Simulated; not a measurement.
**ClFISn radical: one molecule under many settings**

How do the results and run time of ClFISn radical respond when the settings are drawn wide?

Computed with an electronic-structure code, Gaussian basis. Level: the settings change from run to run.

### Step 1. The relaxed structure

The structure was relaxed beforehand with PBE0-D4 in a triple-zeta def2 set. Sn, I take a core potential in def2 sets; no spin-orbit term is included.

SMILES `[F][Sn]([Cl])[I]`, 4 atoms, charge 0, spin multiplicity 2.

Atoms are counted from 1 here; the program's logs count them from 0.

Bond lengths: F1–Sn2 1.920 Å, Sn2–Cl3 2.333 Å, Sn2–I4 2.701 Å. Angles: F1–Sn2–Cl3 103.2°, F1–Sn2–I4 107.0°, Cl3–Sn2–I4 111.7°.

Coordinates:

```
F    -1.1141   -0.6982    1.3334
Sn    0.1344    0.4476    0.4304
Cl    2.0071   -0.9164    0.1600
I    -0.9718    1.1067   -1.9442
```

### Step 2. LC-wPBE/def2-mTZVPP

This run has finite nuclei.

in.yaml reads:

```yaml
crystal:
  periodic: [false, false, false]
  atoms:
    - {symbol: F, position_ang: [-1.114120, -0.698231, 1.333392]}
    - {symbol: Sn, position_ang: [0.134360, 0.447636, 0.430445]}
    - {symbol: Cl, position_ang: [2.007107, -0.916397, 0.160031]}
    - {symbol: I, position_ang: [-0.971848, 1.106692, -1.944168]}
basis:
  gaussian: {orbitals: def2-mTZVPP, nuclear_model: gaussian}
magnetization: {spin_polarized: true, initial_magnetization: 1}
hamiltonian: {xc: {name: LC-wPBE}}
output: {forces: true}
```

The run is started by

```bash
$ dft run in.yaml --threads 4 --pin off --events-out ev --progress --plain --max-ram 10444MiB
```

The log of the run:

```text
Functional definition: LC-wPBE
  name "LC-wPBE"
  cite "Vydrov & Scuseria, J. Chem. Phys. 125, 234109 (2006) doi:10.1063/1.2409292"
  cite "Heyd & Scuseria, J. Chem. Phys. 120, 7274 (2004) doi:10.1063/1.1668634"
  cite "Ernzerhof & Perdew, J. Chem. Phys. 109, 3313 (1998) doi:10.1063/1.476928"
  cite "Perdew, Burke & Ernzerhof, Phys. Rev. Lett. 77, 3865 (1996) doi:10.1103/PhysRevLett.77.3865"
  parent pbe
  parameter omega = 0.4/bohr
  exchange = pbe_x_sr(omega) + exact_x_lr(omega)
  correlation = pbe_c
1104 factors; their error is unknown
380 factors; integrals over basis functions are off by at most 3.6e-5 eV
mean field evaluation 1: about -29167.0612 eV, gradient 3.0e1 eV
mean field evaluation 2: about -29164.8316 eV, gradient 4.5e1 eV
mean field evaluation 4: about -29170.5049 eV, gradient 1.5e0 eV
mean field evaluation 8: about -29170.5401 eV, gradient 8.6e-2 eV
mean field evaluation 16: about -29170.5306 eV, gradient 2.1e-3 eV
mean field -29170.53057305 eV, -1071.9972260637 hartree, gradient 9.5e-6 eV, S^2 0.763906; 0 other end points of the search recorded, 0 dependent functions left out
the calculation of the forces begins
reference -29170.53057305 eV, -1071.9972260639 hartree; 37, 36 occupied and 86, 87 virtual orbitals, 1104 factors
Total energy: -29170.53057305 eV, -1071.9972260639 hartree
Atom 0 at    -1.114120    -0.698231     1.333392 Å, force    -0.104941    -0.093612     0.084172 eV/Å
Atom 1 at     0.134360     0.447636     0.430445 Å, force     0.172355     0.021612    -0.258337 eV/Å
Atom 2 at     2.007107    -0.916397     0.160031 Å, force    -0.150254     0.114997     0.015748 eV/Å
Atom 3 at    -0.971848     1.106692    -1.944168 Å, force     0.082840    -0.042997     0.158418 eV/Å
Dipole moment:     0.063662     0.526745    -0.020487 e Å
```

Wall time 1.1 s (4 threads of AMD EPYC 9R45, shared host).

Largest force 0.311 eV/Å, dipole 2.55 D, ⟨S²⟩ 0.764.

### Step 3. BLYP/STO-3G

Set apart from the defaults: coordinates scaled by 0.96.

in.yaml reads:

```yaml
crystal:
  periodic: [false, false, false]
  atoms:
    - {symbol: F, position_ang: [-1.069555, -0.670301, 1.280056]}
    - {symbol: Sn, position_ang: [0.128986, 0.429731, 0.413227]}
    - {symbol: Cl, position_ang: [1.926823, -0.879741, 0.153630]}
    - {symbol: I, position_ang: [-0.932974, 1.062425, -1.866401]}
basis:
  gaussian: {orbitals: STO-3G}
magnetization: {spin_polarized: true, initial_magnetization: 1}
hamiltonian: {xc: {name: BLYP}}
```

Same command.

The log of the run:

```text
Functional definition: BLYP
  name "BLYP"
  cite "Becke, Phys. Rev. A 38, 3098 (1988) doi:10.1103/PhysRevA.38.3098"
  cite "Lee, Yang & Parr, Phys. Rev. B 37, 785 (1988) doi:10.1103/PhysRevB.37.785"
  parameter beta = 0.0042
  parameter a = 0.04918
  parameter b = 0.132
  parameter c = 0.2533
  parameter d = 0.349
  exchange = b88_x(beta = beta)
  correlation = lyp_c(a = a, b = b, c = c, d = d)
823 factors; integrals over basis functions are off by at most 3.0e-5 eV
mean field evaluation 1: about -363854.6057 eV, gradient 1.3e1 eV
mean field evaluation 2: about -363849.5447 eV, gradient 3.1e1 eV
mean field evaluation 4: about -363856.5002 eV, gradient 2.7e0 eV
mean field evaluation 8: about -363856.5301 eV, gradient 4.1e-2 eV
mean field -363856.53016356 eV, -13371.4808526966 hartree, gradient 2.2e-5 eV, S^2 0.750607; 0 other end points of the search recorded, 0 dependent functions left out
reference -363856.53038328 eV, -13371.4808607710 hartree; 65, 64 occupied and 3, 4 virtual orbitals, 823 factors
Total energy: -363856.53038328 eV, -13371.4808607710 hartree
```

It took 0.4 s on 4 threads of AMD EPYC 9R45, shared host.

⟨S²⟩ 0.751.

### Step 4. wPBEh/def2-SVPD

in.yaml reads:

```yaml
crystal:
  periodic: [false, false, false]
  atoms:
    - {symbol: F, position_ang: [-1.114120, -0.698231, 1.333392]}
    - {symbol: Sn, position_ang: [0.134360, 0.447636, 0.430445]}
    - {symbol: Cl, position_ang: [2.007107, -0.916397, 0.160031]}
    - {symbol: I, position_ang: [-0.971848, 1.106692, -1.944168]}
basis:
  gaussian: {orbitals: def2-SVPD}
magnetization: {spin_polarized: true, initial_magnetization: 1}
hamiltonian: {xc: {name: wPBEh}}
output: {forces: true}
```

Launched as before.

The log of the run, cut to the lines that bear on the results:

```text
Functional definition: wPBEh
  name "wPBEh"
  cite "Heyd, Scuseria & Ernzerhof, J. Chem. Phys. 118, 8207 (2003) doi:10.1063/1.1564060"
  cite "Krukau, Vydrov, Izmaylov & Scuseria, J. Chem. Phys. 125, 224106 (2006) doi:10.1063/1.2404663"
  cite "Heyd & Scuseria, J. Chem. Phys. 120, 7274 (2004) doi:10.1063/1.1668634"
  cite "Ernzerhof & Perdew, J. Chem. Phys. 109, 3313 (1998) doi:10.1063/1.476928"
  cite "Perdew, Burke & Ernzerhof, Phys. Rev. Lett. 77, 3865 (1996) doi:10.1103/PhysRevLett.77.3865"
  parent pbe
[...]
1334 factors; integrals over basis functions are off by at most 1.5e-4 eV
85 factors; integrals over basis functions are off by at most 3.7e-5 eV
[...]
mean field -29163.40483314 eV, -1071.7353599523 hartree, gradient 2.3e-5 eV, S^2 0.755051; 0 other end points of the search recorded, 0 dependent functions left out
[...]
reference -29163.40489197 eV, -1071.7353621142 hartree; 37, 36 occupied and 80, 81 virtual orbitals, 1334 factors
Total energy: -29163.40489197 eV, -1071.7353621142 hartree
Atom 0 at    -1.114120    -0.698231     1.333392 Å, force    -0.599035    -0.548353     0.435281 eV/Å
Atom 1 at     0.134360     0.447636     0.430445 Å, force     0.182827     0.860510    -0.147485 eV/Å
Atom 2 at     2.007107    -0.916397     0.160031 Å, force     0.521327    -0.377277    -0.069545 eV/Å
Atom 3 at    -0.971848     1.106692    -1.944168 Å, force    -0.105119     0.065121    -0.218251 eV/Å
Dipole moment:     0.070530     0.518797    -0.074186 e Å
```

Wall time 1.4 s (4 threads of AMD EPYC 9R45, shared host); peak memory 0.49 GiB.

Largest force 0.921 eV/Å, dipole 2.54 D, ⟨S²⟩ 0.755.

### Step 5. PBE0/def2-TZVPP

Set apart from the defaults: restricted open-shell orbitals, high accuracy.

Changes to in.yaml since step 4:

```diff
@@ -8,5 +8,5 @@
 basis:
-  gaussian: {orbitals: def2-SVPD}
-magnetization: {spin_polarized: true, initial_magnetization: 1}
-hamiltonian: {xc: {name: wPBEh}}
-output: {forces: true}
+  gaussian: {orbitals: def2-TZVPP}
+magnetization: {spin_polarized: false, initial_magnetization: 1}
+hamiltonian: {xc: {name: PBE0}}
+accuracy: high
```

Launched as before.

The log of the run, cut to the lines that bear on the results:

```text
Functional definition: PBE0
  name "PBE0"
  cite "Adamo & Barone, J. Chem. Phys. 110, 6158 (1999) doi:10.1063/1.478522"
  cite "Perdew, Burke & Ernzerhof, Phys. Rev. Lett. 77, 3865 (1996) doi:10.1103/PhysRevLett.77.3865"
  parent pbe
[...]
2961 factors; integrals over basis functions are off by at most 2.1e-8 eV
[...]
mean field -29170.49597366 eV, -1071.9959545596 hartree, gradient 3.0e-8 eV, S^2 0.750000; 0 other end points of the search recorded, 0 dependent functions left out
reference -29170.49597633 eV, -1071.9959546578 hartree; 37, 36 occupied and 136, 137 virtual orbitals, 2961 factors
Total energy: -29170.49597633 eV, -1071.9959546578 hartree
```

It took 4 s on 4 threads of AMD EPYC 9R45, shared host; peak memory 1.1 GiB.

### Step 6. PBE-QIDH/def2-SVP

Options: charge +1, multiplicity 1.

Changes to in.yaml since step 5:

```diff
@@ -8,5 +8,5 @@
 basis:
-  gaussian: {orbitals: def2-TZVPP}
-magnetization: {spin_polarized: false, initial_magnetization: 1}
-hamiltonian: {xc: {name: PBE0}}
-accuracy: high
+  gaussian: {orbitals: def2-SVP}
+total_charge: 1
+hamiltonian: {xc: {name: PBE-QIDH}}
+output: {forces: true}
```

Launched as before.

The log of the run, cut to the lines that bear on the results:

```text
Functional definition: PBE-QIDH
  name "PBE-QIDH"
  cite "Brémond, Sancho-García, Pérez-Jiménez & Adamo, J. Chem. Phys. 141, 031101 (2014) doi:10.1063/1.4890314"
  cite "Perdew, Burke & Ernzerhof, Phys. Rev. Lett. 77, 3865 (1996) doi:10.1103/PhysRevLett.77.3865"
[...]
961 factors; integrals over basis functions are off by at most 3.2e-4 eV
[...]
mean field -29127.84028421 eV, -1070.4283868854 hartree, gradient 4.7e-6 eV, S^2 0.000000; 0 other end points of the search recorded, 0 dependent functions left out
14 core orbitals not correlated: weight in the atoms' cores, before any rotation towards them, 1.000 or more for the frozen orbitals, at most 0.000 for the correlated occupied ones
reference -29127.84029413 eV, -1070.4283872501 hartree; 22, 22 occupied and 48, 48 virtual orbitals, 961 factors
second order -16.65093044 eV of doubles, -0.00000000 eV of singles
[...]
Total energy: -29133.39060428 eV, -1070.6323573859 hartree
Atom 0 at    -1.114120    -0.698231     1.333392 Å, force     0.491670     0.868173     0.104778 eV/Å
Atom 1 at     0.134360     0.447636     0.430445 Å, force    -0.429245    -2.045880    -1.653370 eV/Å
Atom 2 at     2.007107    -0.916397     0.160031 Å, force    -0.516227     0.948833     0.453119 eV/Å
Atom 3 at    -0.971848     1.106692    -1.944168 Å, force     0.453802     0.228874     1.095473 eV/Å
Dipole moment:     0.303790     0.580875     0.197084 e Å
```

It took 1.3 s on 4 threads of AMD EPYC 9R45, shared host.

Largest force 2.665 eV/Å.

### Step 7. LC-wPBE/def2-SVPD

Changes to in.yaml since step 6:

```diff
@@ -8,5 +8,5 @@
 basis:
-  gaussian: {orbitals: def2-SVP}
-total_charge: 1
-hamiltonian: {xc: {name: PBE-QIDH}}
+  gaussian: {orbitals: def2-SVPD}
+magnetization: {spin_polarized: true, initial_magnetization: 1}
+hamiltonian: {xc: {name: LC-wPBE}}
 output: {forces: true}
```

Same command.

The log of the run, cut to the lines that bear on the results:

```text
Functional definition: LC-wPBE
  name "LC-wPBE"
  cite "Vydrov & Scuseria, J. Chem. Phys. 125, 234109 (2006) doi:10.1063/1.2409292"
  cite "Heyd & Scuseria, J. Chem. Phys. 120, 7274 (2004) doi:10.1063/1.1668634"
  cite "Ernzerhof & Perdew, J. Chem. Phys. 109, 3313 (1998) doi:10.1063/1.476928"
  cite "Perdew, Burke & Ernzerhof, Phys. Rev. Lett. 77, 3865 (1996) doi:10.1103/PhysRevLett.77.3865"
  parent pbe
[...]
1195 factors; their error is unknown
488 factors; integrals over basis functions are off by at most 4.0e-5 eV
[...]
mean field -29165.58698278 eV, -1071.8155524722 hartree, gradient 5.3e-5 eV, S^2 0.763996; 0 other end points of the search recorded, 0 dependent functions left out
[...]
reference -29165.58698279 eV, -1071.8155524725 hartree; 37, 36 occupied and 80, 81 virtual orbitals, 1195 factors
Total energy: -29165.58698279 eV, -1071.8155524725 hartree
Atom 0 at    -1.114120    -0.698231     1.333392 Å, force    -0.390585    -0.362663     0.284508 eV/Å
Atom 1 at     0.134360     0.447636     0.430445 Å, force     0.167019     0.515931    -0.454765 eV/Å
Atom 2 at     2.007107    -0.916397     0.160031 Å, force     0.124181    -0.093538    -0.026422 eV/Å
Atom 3 at    -0.971848     1.106692    -1.944168 Å, force     0.099385    -0.059730     0.196680 eV/Å
Dipole moment:     0.068046     0.537772    -0.037199 e Å
```

Run time: 1.1 s. Hardware: 4 threads of AMD EPYC 9R45, shared host.

Largest force 0.708 eV/Å, dipole 2.61 D, ⟨S²⟩ 0.764.

### Step 8. B97M-V/ANO-RCC-VTZP

Set apart from the defaults: multiplicity 4, restricted open-shell orbitals.

Changes to in.yaml since step 7:

```diff
@@ -8,5 +8,5 @@
 basis:
-  gaussian: {orbitals: def2-SVPD}
-magnetization: {spin_polarized: true, initial_magnetization: 1}
-hamiltonian: {xc: {name: LC-wPBE}}
+  gaussian: {orbitals: ANO-RCC-VTZP}
+magnetization: {spin_polarized: false, initial_magnetization: 3}
+hamiltonian: {xc: {name: B97M-V}}
 output: {forces: true}
```

Launched as before.

The log of the run, cut to the lines that bear on the results:

```text
Functional definition: B97M-V
  name "B97M-V"
  cite "Mardirossian & Head-Gordon, J. Chem. Phys. 142, 074111 (2015) doi:10.1063/1.4907719"
  cite "Becke, J. Chem. Phys. 107, 8554 (1997) doi:10.1063/1.475007"
  cite "Vydrov & Van Voorhis, J. Chem. Phys. 133, 244103 (2010) doi:10.1063/1.3521275"
  # Of w^i u^j: cxij and so on, Table III.
[...]
  gx(w, u) = cx00 + cx01*u + cx02*u^2 + (cx10 + cx11*u)*w
  gss(w, u) = css00 + css02*u^2 + css10*w + (css32*w^3 + css42*w^4)*u^2
  gos(w, u) = cos00 + cos01*u + cos03*u^3 + cos10*w + cos32*w^3*u^2
[...]
      + integral(e_c_pw_mod_opposite_spin*gos(b97_w_opposite, b97_u_opposite)) + vv10(b, c)
1782 factors; their error is unknown
[...]
mean field -376907.18412941 eV, -13851.0835398905 hartree, gradient 2.0e-6 eV, S^2 3.750000; 10 other end points of the search recorded, 0 dependent functions left out
[...]
reference -376907.18423469 eV, -13851.0835437595 hartree; 66, 63 occupied and 134, 137 virtual orbitals, 1782 factors
Total energy: -376907.18423469 eV, -13851.0835437595 hartree
Relativity: scalar
Atom 0 at    -1.114120    -0.698231     1.333392 Å, force    -0.485474    -0.145906     0.697779 eV/Å
Atom 1 at     0.134360     0.447636     0.430445 Å, force     0.556887    -0.514932     2.068624 eV/Å
Atom 2 at     2.007107    -0.916397     0.160031 Å, force     1.487147    -0.654774     0.225388 eV/Å
Atom 3 at    -0.971848     1.106692    -1.944168 Å, force    -1.558560     1.315612    -2.991790 eV/Å
Dipole moment:    -0.157826     0.604157    -0.656483 e Å
```

Wall time 48 s (4 threads of AMD EPYC 9R45, shared host); peak memory 1.4 GiB.

Largest force 3.621 eV/Å, dipole 4.35 D.

### Step 9. r2SCAN/def2-TZVPD

Changes to in.yaml since step 8:

```diff
@@ -8,5 +8,5 @@
 basis:
-  gaussian: {orbitals: ANO-RCC-VTZP}
-magnetization: {spin_polarized: false, initial_magnetization: 3}
-hamiltonian: {xc: {name: B97M-V}}
+  gaussian: {orbitals: def2-TZVPD}
+magnetization: {spin_polarized: true, initial_magnetization: 1}
+hamiltonian: {xc: {name: r2SCAN}}
 output: {forces: true}
```

Same command.

The log of the run, cut to the lines that bear on the results:

```text
Functional definition: r2SCAN
  name "r2SCAN"
  cite "Furness, Kaplan, Ning, Perdew & Sun, J. Phys. Chem. Lett. 11, 8208 (2020) doi:10.1021/acs.jpclett.0c02405"
  cite "Furness, Kaplan, Ning, Perdew & Sun, J. Phys. Chem. Lett. 11, 9248 (2020) doi:10.1021/acs.jpclett.0c03077"
  parent r2scan
[...]
1295 factors; their error is unknown
[...]
mean field -29180.31449186 eV, -1072.3567784484 hartree, gradient 7.7e-5 eV, S^2 0.756313; 2 other end points of the search recorded, 0 dependent functions left out
[...]
reference -29180.31452211 eV, -1072.3567795601 hartree; 37, 36 occupied and 164, 165 virtual orbitals, 1295 factors
Total energy: -29180.31452211 eV, -1072.3567795601 hartree
Atom 0 at    -1.114120    -0.698231     1.333392 Å, force    -0.100540    -0.111237     0.060904 eV/Å
Atom 1 at     0.134360     0.447636     0.430445 Å, force     0.054991     0.184590     0.017510 eV/Å
Atom 2 at     2.007107    -0.916397     0.160031 Å, force     0.085033    -0.082856    -0.010313 eV/Å
Atom 3 at    -0.971848     1.106692    -1.944168 Å, force    -0.039484     0.009504    -0.068101 eV/Å
Dipole moment:     0.071066     0.480816    -0.054219 e Å
```

It took 3.1 s on 4 threads of AMD EPYC 9R45, shared host; peak memory 0.45 GiB.

Largest force 0.193 eV/Å, dipole 2.35 D, ⟨S²⟩ 0.756.

### Step 10. The runs in one table

```
              level  charge  multiplicity  geometry  functions  energy (eV)   time
LC-wPBE/def2-mTZVPP       0             2   relaxed        123   -29170.531  1.1 s
        BLYP/STO-3G       0             2    scaled         68  -363856.530  0.4 s
    wPBEh/def2-SVPD       0             2   relaxed        117   -29163.405  1.4 s
    PBE0/def2-TZVPP       0             2   relaxed        173   -29170.496    4 s
  PBE-QIDH/def2-SVP       1             1   relaxed         84   -29133.391  1.3 s
  LC-wPBE/def2-SVPD       0             2   relaxed        117   -29165.587  1.1 s
B97M-V/ANO-RCC-VTZP       0             4   relaxed        200  -376907.184   48 s
  r2SCAN/def2-TZVPD       0             2   relaxed        201   -29180.315  3.1 s
```

### Step 11. Results

| quantity | value |
| --- | --- |
| runs | 8 |
| quickest | BLYP/STO-3G, 0.4 s |
| slowest | B97M-V/ANO-RCC-VTZP, 48 s |
| spread of total energies, same state and geometry | 16.9 eV |
| dipole, same state and geometry | 2.35 to 2.61 D |

What this shows: B97M-V/ANO-RCC-VTZP took 120 times as long as BLYP/STO-3G. The jobs differ in tasks and options as well as level. At the PBE0-D4/def2-TZVP geometry and in the same state, runs without warnings or point charges leave forces up to 0.92 eV/Å (wPBEh/def2-SVPD). At that geometry and state the dipole changes by 11 % between the lowest and highest value.
